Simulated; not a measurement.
# A bilayer of two Ba₂N sheets: a line through an energy map

How does the energy of a bilayer of two Ba₂N sheets (6 atoms in the cell) vary with slide of the upper layer along the long diagonal of the hexagonal surface cell, from Ba4 above Ba3, at distance between the facing planes of atoms = 3.77 Å?

Computed with an electronic-structure code (DFT PBE+D3(BJ), scalar-relativistic, plane waves, PAW, unless a step's input says otherwise).

17 further runs of the same task are left out: 17 set aside as unsound or not needed.

### 1 The starting structure

The structure is trigonal, space group P-3m1 (No. 164). Conventional cell: a = 3.931 Å, b = 3.931 Å, c = 23.526 Å, α = 90.00°, β = 90.00°, γ = 120.00°. Ba (site symmetry 3m) is surrounded by 3 N at 2.72 Å. Around N (site symmetry 3m) lie 6 Ba at 2.72 Å.

Structure file:

```
Ba N
1.0
     3.93132    0.00000    0.00000
    -1.96566    3.40463    0.00000
     0.00000    0.00000   23.52576
Ba N
4 2
Direct
  0.00000 0.00000 0.19128
  0.33333 0.66667 0.31935
  0.33333 0.66667 0.47960
  0.66667 0.33333 0.60766
  0.66667 0.33333 0.25531
  0.00000 0.00000 0.54363
```

This is the geometry of the first run shown, built on a cell relaxed beforehand with the same method.

### 2 Plan of the line

Atoms count from 1 in the order of the input.

The upper layer of a bilayer is slid along a line and lifted, both layers rigid.

The axes are (1) slide of the upper layer along the long diagonal of the hexagonal surface cell, from Ba4 above Ba3: 9 values from 0.00 to 6.05 Å, periodic; (2) distance between the facing planes of atoms: 6 values from 3.50 to 5.30 Å.

Nothing else is relaxed. Energies count from the two layers apart. Points are written as (first, second).

### 3 Grid point (0.00 Å, 3.77 Å)

The cell repeats along c, and a dipole correction in the vacuum removes the field between the copies.

Input file input.yaml:

```yaml
crystal:
  lattice:
    - [3.9313238798, 0.0, 0.0]
    - [-1.9656619399, 3.4046263504, 0.0]
    - [0.0, 0.0, 23.5257597071]
  atoms:
    - { symbol: Ba, position: [0.0, 0.0, 0.191279689] }
    - { symbol: "N", position: [0.6666666667, 0.3333333333, 0.2553133247] }
    - { symbol: Ba, position: [0.3333333333, 0.6666666667, 0.3193469604] }
    - { symbol: Ba, position: [0.3333333333, 0.6666666667, 0.4795968332] }
    - { symbol: "N", position: [1.0, 1.0, 0.5436304689] }
    - { symbol: Ba, position: [0.6666666667, 1.3333333333, 0.6076641046] }
basis:
  ecutwfc: 420
kpoints:
  mp_grid: { grid: [9, 9, 1] }
hamiltonian:
  xc: pbe
  dispersion: d3bj
scf:
  occupations: { method: gaussian, width: 0.1 }
output:
  forces: true
  eigenvalues: true
efield:
  axis: 3
  dipole_correction: true
  ramp_width: 0.04
```

Launch:

```console
> dft run input.yaml --threads 4 --pin off --max-ram 12288MiB --backend cpu --events-out ev --progress --plain --runs-dir out
```

The log of the run, shortened:

```text
Warning: RAYON_NUM_THREADS=4 ignored (pool sized by the plan → 4); use --threads N
[...]
Pseudopotentials: kind: paw
Pseudopotential: Ba, paw, valence charge 10, recommended cutoff 420 eV (normal), Ba.paw
Pseudopotential: N, paw, valence charge 5, recommended cutoff 420 eV (normal), N.paw
Functional definition: PBE
[...]
Crystal: 6 atoms, lattice volume = 314.885 Å³
Basis set: ecut = 420 eV, 6247 PW (Γ), exchange–correlation on 54×54×320 points (8 copies of the dense FFT grid, shifted against one another)
Bands: 31, of which v1, the nominal top of the filled ones, is band 25 counted from 1 (24 counted from 0)
Symmetry: 6 space group operations
k-points: 12 of 81 (time reversal used)
[...]
SCF iter   1: F=—  HF=-24569.324074 eV  |F-HF|=—  |Δ(HF+E_count)|=         —  Δρ=3.13e-3  dr2=5.94e-1  ethr=1.77e-3  p=0.000 e·Å  D=5.30e-7 V/Å  ΔV_dip=-0.00 eV  dr2_dipole=1.94e-8  V_vac-E_F(+/−)=3.00/3.00 eV  ⟨swp⟩=12.3  Hψ=2548  notcnv=0
[...]
SCF iter  10: F=-24569.293156 eV  HF=-24569.293156 eV  |F-HF|=1.25e-8  |Δ(HF+E_count)|=   4.17e-8  Δρ=1.66e-6  dr2=1.74e-8  ethr=2.00e-10  p=0.000 e·Å  D=2.15e-6 V/Å  ΔV_dip=-0.00 eV  dr2_dipole=7.15e-10  V_vac-E_F(+/−)=3.00/3.00 eV  ⟨swp⟩=8.3  Hψ=1846  notcnv=0
WARN: efield: at this solve's end the planar-averaged density reaches 1.16e-4 e/Å³ inside the ramp window [0.8370, 0.9620] (bound 1e-5 e/Å³); the window's nearer edge stands 5.39 Å from this solve's nearest atom along the axis. Its work functions, free energy, forces, stress, dipole, [...]
SCF converged after 10 iterations
Free energy (F): -24569.293156 eV
[...]
E sigma→0 (E₀):  -24569.277543 eV
Entropy (-TS):   -0.031227 eV (-5.205 meV/atom)
Fermi energy:    4.317106 eV
Dipole field:    D = 0.000031 V/Å  (p = 0.000054 e·Å, saw-weighted, corrected)
Work function:   Φ+ = 3.0005 eV (in doubt: plateau slope 1.6e-2 eV/Å)   Φ− = 3.0021 eV (in doubt: plateau slope 1.3e-2 eV/Å)
Levels:          The Fermi level and band energies are counted from a zero that moves with the ramp; work functions are not
Vacuum region:   at the solve's end the planar-averaged density reaches 1.16e-4 e/Å³ inside the ramp window [0.8370, 0.9620] (bound 1e-5 e/Å³)
[...]
--- Forces (eV/Å), atoms counted from 1 ---
  atom   1  Ba     0.00000000    -0.00000000     0.19912162
  atom   2  N     -0.00000000    -0.00000000    -0.42981699
  atom   3  Ba    -0.00000000     0.00000000    -0.24383463
  atom   4  Ba     0.00000000    -0.00000000     0.24387152
  atom   5  N      0.00000000     0.00000000     0.42979591
  atom   6  Ba    -0.00000000     0.00000000    -0.19916441
[...]
--- Band table (eV; the first three rows and the last of 12) ---
[...]
```

Run time: 3.8 s. Hardware: 4 threads of Arm Neoverse V1, shared host; peak memory 0.59 GiB.

This gives work function 3.00 eV. The log marks the vacuum level as in doubt, so these levels are not sound.

That is −0.618 J/m² from the zero.

### 4 The run at (0.76 Å, 3.77 Å)

input.yaml: that of step 3 with these lines changed.

```diff
@@ -9,5 +9,5 @@
     - { symbol: Ba, position: [0.3333333333, 0.6666666667, 0.3193469604] }
-    - { symbol: Ba, position: [0.3333333333, 0.6666666667, 0.4795968332] }
-    - { symbol: "N", position: [1.0, 1.0, 0.5436304689] }
-    - { symbol: Ba, position: [0.6666666667, 1.3333333333, 0.6076641046] }
+    - { symbol: Ba, position: [0.4444444444, 0.5555555556, 0.4795968332] }
+    - { symbol: "N", position: [1.1111111111, 0.8888888889, 0.5436304689] }
+    - { symbol: Ba, position: [0.7777777778, 1.2222222222, 0.6076641046] }
 basis:
```

Launch:

```console
> dft run input.yaml --threads 4 --pin off --max-ram 12288MiB --backend cpu --events-out ev --progress --plain --runs-dir out
```

The log of the run, shortened:

```text
Warning: RAYON_NUM_THREADS=4 ignored (pool sized by the plan → 4); use --threads N
[...]
[... 4 set-up lines as earlier in the session ...]
[...]
Crystal: 6 atoms, lattice volume = 314.885 Å³
Basis set: ecut = 420 eV, 6247 PW (Γ), exchange–correlation on 54×54×320 points (8 copies of the dense FFT grid, shifted against one another)
Bands: 31, of which v1, the nominal top of the filled ones, is band 25 counted from 1 (24 counted from 0)
Symmetry: 2 space group operations
k-points: 25 of 81 (time reversal used)
[...]
SCF iter   1: F=—  HF=-24569.317342 eV  |F-HF|=—  |Δ(HF+E_count)|=         —  Δρ=2.90e-3  dr2=2.74e-1  ethr=1.77e-3  p=0.000 e·Å  D=4.78e-7 V/Å  ΔV_dip=-0.00 eV  dr2_dipole=7.42e-9  V_vac-E_F(+/−)=3.02/3.02 eV  ⟨swp⟩=12.6  Hψ=5445  notcnv=0
[...]
WARN: efield: at this solve's end the planar-averaged density reaches 1.16e-4 e/Å³ inside the ramp window [0.8370, 0.9620] (bound 1e-5 e/Å³); the window's nearer edge stands 5.39 Å from this solve's nearest atom along the axis. Its work functions, free energy, forces, stress, dipole, [...]
SCF converged after 9 iterations
Free energy (F): -24569.298598 eV
[...]
E sigma→0 (E₀):  -24569.283875 eV
Entropy (-TS):   -0.029446 eV (-4.908 meV/atom)
Fermi energy:    4.323927 eV
Dipole field:    D = 0.000048 V/Å  (p = 0.000084 e·Å, saw-weighted, corrected)
Work function:   Φ+ = 3.0022 eV (in doubt: plateau slope 1.6e-2 eV/Å)   Φ− = 3.0043 eV (in doubt: plateau slope 1.3e-2 eV/Å)
Levels:          The Fermi level and band energies are counted from a zero that moves with the ramp; work functions are not
Vacuum region:   at the solve's end the planar-averaged density reaches 1.16e-4 e/Å³ inside the ramp window [0.8370, 0.9620] (bound 1e-5 e/Å³)
[...]
--- Forces (eV/Å), atoms counted from 1 ---
  atom   1  Ba    -0.00119701     0.00069109     0.20144369
  atom   2  N      0.00689090    -0.00397846    -0.40198468
  atom   3  Ba    -0.01771190     0.01022597    -0.27145739
  atom   4  Ba     0.01771321    -0.01022673     0.27152112
  atom   5  N     -0.00689186     0.00397902     0.40193538
  atom   6  Ba     0.00119652    -0.00069081    -0.20151044
[...]
--- Band table (eV; the first three rows and the last of 25) ---
[...]
```

Run time: 6.7 s. Hardware: 4 threads of Arm Neoverse V1, shared host; peak memory 0.63 GiB.

Read from this run: work function 3.00 eV. The log marks the vacuum level as in doubt, so these levels are not sound.

On the map this point reads −0.624 J/m².

### 5 Grid point (2.27 Å, 3.77 Å)

input.yaml: that of step 4 with these lines changed.

```diff
@@ -9,5 +9,5 @@
     - { symbol: Ba, position: [0.3333333333, 0.6666666667, 0.3193469604] }
-    - { symbol: Ba, position: [0.4444444444, 0.5555555556, 0.4795968332] }
-    - { symbol: "N", position: [1.1111111111, 0.8888888889, 0.5436304689] }
-    - { symbol: Ba, position: [0.7777777778, 1.2222222222, 0.6076641046] }
+    - { symbol: Ba, position: [0.6666666667, 0.3333333333, 0.4795968332] }
+    - { symbol: "N", position: [1.3333333333, 0.6666666667, 0.5436304689] }
+    - { symbol: Ba, position: [1.0, 1.0, 0.6076641046] }
 basis:
```

Launch:

```console
> dft run input.yaml --threads 4 --pin off --max-ram 12288MiB --backend cpu --events-out ev --progress --plain --runs-dir out
```

The log of the run, shortened:

```text
[...]
SCF converged after 9 iterations
Free energy (F): -24569.312930 eV
[...]
E sigma→0 (E₀):  -24569.297810 eV
Entropy (-TS):   -0.030240 eV (-5.040 meV/atom)
Fermi energy:    4.341423 eV
Dipole field:    D = 0.000023 V/Å  (p = 0.000040 e·Å, saw-weighted, corrected)
Work function:   Φ+ = 3.0046 eV (in doubt: plateau slope 1.6e-2 eV/Å)   Φ− = 3.0060 eV (in doubt: plateau slope 1.3e-2 eV/Å)
Levels:          The Fermi level and band energies are counted from a zero that moves with the ramp; work functions are not
Vacuum region:   at the solve's end the planar-averaged density reaches 1.15e-4 e/Å³ inside the ramp window [0.8370, 0.9620] (bound 1e-5 e/Å³)
[...]
--- Forces (eV/Å), atoms counted from 1 ---
  atom   1  Ba     0.00000000    -0.00000000     0.22018369
  atom   2  N     -0.00000000    -0.00000000    -0.31363235
  atom   3  Ba    -0.00000000     0.00000000    -0.37401804
  atom   4  Ba     0.00000000    -0.00000000     0.37411989
  atom   5  N      0.00000000     0.00000000     0.31358539
  atom   6  Ba    -0.00000000     0.00000000    -0.22028234
[...]
--- Band table (eV; the first three rows and the last of 12) ---
[...]
```

Run time: 3.4 s. Hardware: 4 threads of Arm Neoverse V1, shared host; peak memory 0.59 GiB.

This gives work function 3.00 eV. The log marks the vacuum level as in doubt, so these levels are not sound.

Energy on the map's scale: −0.641 J/m².

### 6 Grid point (3.03 Å, 3.77 Å)

input.yaml: that of step 5 with these lines changed.

```diff
@@ -9,5 +9,5 @@
     - { symbol: Ba, position: [0.3333333333, 0.6666666667, 0.3193469604] }
-    - { symbol: Ba, position: [0.6666666667, 0.3333333333, 0.4795968332] }
-    - { symbol: "N", position: [1.3333333333, 0.6666666667, 0.5436304689] }
-    - { symbol: Ba, position: [1.0, 1.0, 0.6076641046] }
+    - { symbol: Ba, position: [0.7777777778, 0.2222222222, 0.4795968332] }
+    - { symbol: "N", position: [1.4444444444, 0.5555555556, 0.5436304689] }
+    - { symbol: Ba, position: [1.1111111111, 0.8888888889, 0.6076641046] }
 basis:
```

Launch:

```console
> dft run input.yaml --threads 4 --pin off --max-ram 12288MiB --backend cpu --events-out ev --progress --plain --runs-dir out
```

The log of the run, shortened:

```text
Warning: RAYON_NUM_THREADS=4 ignored (pool sized by the plan → 4); use --threads N
[...]
[... 4 set-up lines as earlier in the session ...]
[...]
Crystal: 6 atoms, lattice volume = 314.885 Å³
Basis set: ecut = 420 eV, 6247 PW (Γ), exchange–correlation on 54×54×320 points (8 copies of the dense FFT grid, shifted against one another)
Bands: 31, of which v1, the nominal top of the filled ones, is band 25 counted from 1 (24 counted from 0)
[... 1 set-up line as earlier in the session ...]
k-points: 25 of 81 (time reversal used)
[...]
SCF iter   1: F=—  HF=-24569.324050 eV  |F-HF|=—  |Δ(HF+E_count)|=         —  Δρ=2.95e-3  dr2=8.10e-2  ethr=1.77e-3  p=0.000 e·Å  D=9.04e-8 V/Å  ΔV_dip=-0.00 eV  dr2_dipole=2.07e-13  V_vac-E_F(+/−)=3.06/3.06 eV  ⟨swp⟩=13.0  Hψ=5346  notcnv=0
[...]
WARN: efield: at this solve's end the planar-averaged density reaches 1.15e-4 e/Å³ inside the ramp window [0.8370, 0.9620] (bound 1e-5 e/Å³); the window's nearer edge stands 5.39 Å from this solve's nearest atom along the axis. Its work functions, free energy, forces, stress, dipole, [...]
SCF converged after 9 iterations
Free energy (F): -24569.313003 eV
[...]
E sigma→0 (E₀):  -24569.300322 eV
Entropy (-TS):   -0.025361 eV (-4.227 meV/atom)
Fermi energy:    4.341647 eV
Dipole field:    D = 0.000043 V/Å  (p = 0.000074 e·Å, saw-weighted, corrected)
Work function:   Φ+ = 3.0099 eV (in doubt: plateau slope 1.6e-2 eV/Å)   Φ− = 3.0118 eV (in doubt: plateau slope 1.3e-2 eV/Å)
Levels:          The Fermi level and band energies are counted from a zero that moves with the ramp; work functions are not
Vacuum region:   at the solve's end the planar-averaged density reaches 1.15e-4 e/Å³ inside the ramp window [0.8370, 0.9620] (bound 1e-5 e/Å³)
[...]
--- Forces (eV/Å), atoms counted from 1 ---
  atom   1  Ba     0.00486086    -0.00280642     0.20657977
  atom   2  N      0.01608331    -0.00928570    -0.34159576
  atom   3  Ba    -0.02285326     0.01319434    -0.33238822
  atom   4  Ba     0.02285338    -0.01319441     0.33248054
  atom   5  N     -0.01608918     0.00928910     0.34155185
  atom   6  Ba    -0.00485964     0.00280572    -0.20667733
[...]
--- Band table (eV; the first three rows and the last of 25) ---
[...]
```

It took 7 s on 4 threads of Arm Neoverse V1, shared host; peak memory 0.63 GiB.

Read from this run: work function 3.01 eV. The log marks the vacuum level as in doubt, so these levels are not sound.

Energy on the map's scale: −0.641 J/m².

### 7 Point (3.78 Å, 3.77 Å)

input.yaml: that of step 6 with these lines changed.

```diff
@@ -9,5 +9,5 @@
     - { symbol: Ba, position: [0.3333333333, 0.6666666667, 0.3193469604] }
-    - { symbol: Ba, position: [0.7777777778, 0.2222222222, 0.4795968332] }
-    - { symbol: "N", position: [1.4444444444, 0.5555555556, 0.5436304689] }
-    - { symbol: Ba, position: [1.1111111111, 0.8888888889, 0.6076641046] }
+    - { symbol: Ba, position: [0.8888888889, 0.1111111111, 0.4795968332] }
+    - { symbol: "N", position: [1.5555555556, 0.4444444444, 0.5436304689] }
+    - { symbol: Ba, position: [1.2222222222, 0.7777777778, 0.6076641046] }
 basis:
```

Launch:

```console
> dft run input.yaml --threads 4 --pin off --max-ram 12288MiB --backend cpu --events-out ev --progress --plain --runs-dir out
```

The log of the run, shortened:

```text
[...]
SCF converged after 9 iterations
Free energy (F): -24569.321820 eV
[...]
E sigma→0 (E₀):  -24569.308141 eV
Entropy (-TS):   -0.027359 eV (-4.560 meV/atom)
Fermi energy:    4.337317 eV
Dipole field:    D = 0.000065 V/Å  (p = 0.000114 e·Å, saw-weighted, corrected)
Work function:   Φ+ = 3.0047 eV (in doubt: plateau slope 1.6e-2 eV/Å)   Φ− = 3.0071 eV (in doubt: plateau slope 1.3e-2 eV/Å)
Levels:          The Fermi level and band energies are counted from a zero that moves with the ramp; work functions are not
Vacuum region:   at the solve's end the planar-averaged density reaches 1.16e-4 e/Å³ inside the ramp window [0.8370, 0.9620] (bound 1e-5 e/Å³)
[...]
--- Forces (eV/Å), atoms counted from 1 ---
  atom   1  Ba     0.00180636    -0.00104290     0.21300158
  atom   2  N      0.03165157    -0.01827404    -0.41041447
  atom   3  Ba    -0.05197118     0.03000558    -0.24380593
  atom   4  Ba     0.05197038    -0.03000511     0.24392137
  atom   5  N     -0.03165766     0.01827756     0.41034215
  atom   6  Ba    -0.00180446     0.00104180    -0.21312057
[...]
--- Band table (eV; the first three rows and the last of 25) ---
[...]
```

Wall time 6.7 s (4 threads of Arm Neoverse V1, shared host); peak memory 0.64 GiB.

This gives work function 3.00 eV. The log marks the vacuum level as in doubt, so these levels are not sound.

On the map this point reads −0.652 J/m².

### 8 Point (4.54 Å, 3.77 Å)

input.yaml: that of step 7 with these lines changed.

```diff
@@ -9,5 +9,5 @@
     - { symbol: Ba, position: [0.3333333333, 0.6666666667, 0.3193469604] }
-    - { symbol: Ba, position: [0.8888888889, 0.1111111111, 0.4795968332] }
-    - { symbol: "N", position: [1.5555555556, 0.4444444444, 0.5436304689] }
-    - { symbol: Ba, position: [1.2222222222, 0.7777777778, 0.6076641046] }
+    - { symbol: Ba, position: [1.0, 0.0, 0.4795968332] }
+    - { symbol: "N", position: [1.6666666667, 0.3333333333, 0.5436304689] }
+    - { symbol: Ba, position: [1.3333333333, 0.6666666667, 0.6076641046] }
 basis:
```

Launch:

```console
> dft run input.yaml --threads 4 --pin off --max-ram 12288MiB --backend cpu --events-out ev --progress --plain --runs-dir out
```

The log of the run, shortened:

```text
[...]
SCF converged after 8 iterations
Free energy (F): -24569.333385 eV
[...]
E sigma→0 (E₀):  -24569.319783 eV
Entropy (-TS):   -0.027204 eV (-4.534 meV/atom)
Fermi energy:    4.333026 eV
Dipole field:    D = -0.000071 V/Å  (p = -0.000123 e·Å, saw-weighted, corrected)
Work function:   Φ+ = 2.9994 eV (in doubt: plateau slope 1.6e-2 eV/Å)   Φ− = 2.9987 eV (in doubt: plateau slope 1.3e-2 eV/Å)
Levels:          The Fermi level and band energies are counted from a zero that moves with the ramp; work functions are not
Vacuum region:   at the solve's end the planar-averaged density reaches 1.17e-4 e/Å³ inside the ramp window [0.8370, 0.9620] (bound 1e-5 e/Å³)
[...]
--- Forces (eV/Å), atoms counted from 1 ---
  atom   1  Ba     0.00000000    -0.00000000     0.22979988
  atom   2  N     -0.00000000    -0.00000000    -0.45211378
  atom   3  Ba    -0.00000000     0.00000000    -0.18672003
  atom   4  Ba     0.00000000    -0.00000000     0.18664453
  atom   5  N      0.00000000     0.00000000     0.45215911
  atom   6  Ba    -0.00000000     0.00000000    -0.22971500
[...]
--- Band table (eV; the first three rows and the last of 12) ---
[...]
```

Run time: 3.4 s. Hardware: 4 threads of Arm Neoverse V1, shared host; peak memory 0.59 GiB.

Read from this run: work function 3.00 eV. The log marks the vacuum level as in doubt, so these levels are not sound.

That is −0.666 J/m² from the zero.

### 9 Point (5.30 Å, 3.77 Å)

input.yaml: that of step 8 with these lines changed.

```diff
@@ -9,5 +9,5 @@
     - { symbol: Ba, position: [0.3333333333, 0.6666666667, 0.3193469604] }
-    - { symbol: Ba, position: [1.0, 0.0, 0.4795968332] }
-    - { symbol: "N", position: [1.6666666667, 0.3333333333, 0.5436304689] }
-    - { symbol: Ba, position: [1.3333333333, 0.6666666667, 0.6076641046] }
+    - { symbol: Ba, position: [1.1111111111, -0.1111111111, 0.4795968332] }
+    - { symbol: "N", position: [1.7777777778, 0.2222222222, 0.5436304689] }
+    - { symbol: Ba, position: [1.4444444444, 0.5555555556, 0.6076641046] }
 basis:
```

Launch:

```console
> dft run input.yaml --threads 4 --pin off --max-ram 12288MiB --backend cpu --events-out ev --progress --plain --runs-dir out
```

The log of the run, shortened:

```text
[...]
SCF converged after 9 iterations
Free energy (F): -24569.318897 eV
[...]
E sigma→0 (E₀):  -24569.304513 eV
Entropy (-TS):   -0.028768 eV (-4.795 meV/atom)
Fermi energy:    4.332469 eV
Dipole field:    D = 0.000047 V/Å  (p = 0.000082 e·Å, saw-weighted, corrected)
Work function:   Φ+ = 3.0011 eV (in doubt: plateau slope 1.6e-2 eV/Å)   Φ− = 3.0031 eV (in doubt: plateau slope 1.3e-2 eV/Å)
Levels:          The Fermi level and band energies are counted from a zero that moves with the ramp; work functions are not
Vacuum region:   at the solve's end the planar-averaged density reaches 1.16e-4 e/Å³ inside the ramp window [0.8370, 0.9620] (bound 1e-5 e/Å³)
[...]
--- Forces (eV/Å), atoms counted from 1 ---
  atom   1  Ba     0.00342629    -0.00197817     0.21593763
  atom   2  N     -0.04256694     0.02457603    -0.42863684
  atom   3  Ba     0.06664203    -0.03847580    -0.22873274
  atom   4  Ba    -0.06664289     0.03847629     0.22880517
  atom   5  N      0.04257104    -0.02457840     0.42858672
  atom   6  Ba    -0.00342646     0.00197827    -0.21601163
[...]
--- Band table (eV; the first three rows and the last of 25) ---
[...]
```

Wall time 6.7 s (4 threads of Arm Neoverse V1, shared host); peak memory 0.63 GiB.

This gives work function 3.00 eV. The log marks the vacuum level as in doubt, so these levels are not sound.

That is −0.649 J/m² from the zero.

[end of part 1 of 2]
